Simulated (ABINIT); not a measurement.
Crystal: SrMg3.

```
Sr Mg
1.0
     3.48191    0.00000    0.00000
     0.00000    5.44484    0.00000
     0.00000    0.00000    6.30342
Sr Mg
1 3
Direct
  0.50000 0.00000 0.16174
  0.50000 0.50000 0.80855
  0.00000 0.50000 0.37338
  0.00000 0.00000 0.65633
```

The cell comes from a database or a generator and needn't be the stable form of this composition.

| Quantity | Value |
| --- | --- |
| Program | ABINIT 10.8.3 (patched build) |
| Task | single point |
| Functional | PBE |
| Potentials or basis | JTH PAW PBE v2.0 |
| Cutoff | 517 eV |
| k mesh | 8 × 5 × 4 |
| Occupations | fermi-dirac, width 0.05 eV |
| Spin | no spin polarisation |

On this cell: pressure -0.1 GPa; largest force 0.102 eV/Å; band gap on the k mesh none (metal or under the smearing width).

The same run follows on a disturbed copy (atoms moved at random, drawn with an rms of 0.05 Å):

```
Sr Mg
1.0
     3.48191    0.00000    0.00000
     0.00000    5.44484    0.00000
     0.00000    0.00000    6.30342
Sr Mg
1 3
Direct
  0.50850 0.99858 0.16222
  0.49645 0.50467 0.80016
  0.00319 0.49698 0.37459
  0.99534 0.00024 0.65358
```

Problem. What does the disturbed cell give?

Solution. The energy (extrapolated to zero smearing) moves by +0.6 meV/atom; pressure -0.1 GPa; largest force 0.141 eV/Å; band gap on the k mesh none (metal or under the smearing width).

Forces in eV/Å, atoms in the order of the input:
```
Sr  -0.044  0.010 -0.134
Mg  -0.001 -0.054  0.040
Mg   0.015  0.034  0.050
Mg   0.029  0.010  0.044
```

Stress tensor (GPa, compression positive):
```
 0.97  0.01  0.15
 0.01 -0.44  0.10
 0.15  0.10 -0.68
```

Cost: of two timed runs behind this (PBE single point; inputs of 4 atoms), the shorter took 1.9 min of wall time and the longer 3.3 min, on one thread of Arm Neoverse V1. Launch command: `abinit run.abi > log 2>&1`. The hosts were shared with other jobs, which can slow a run.
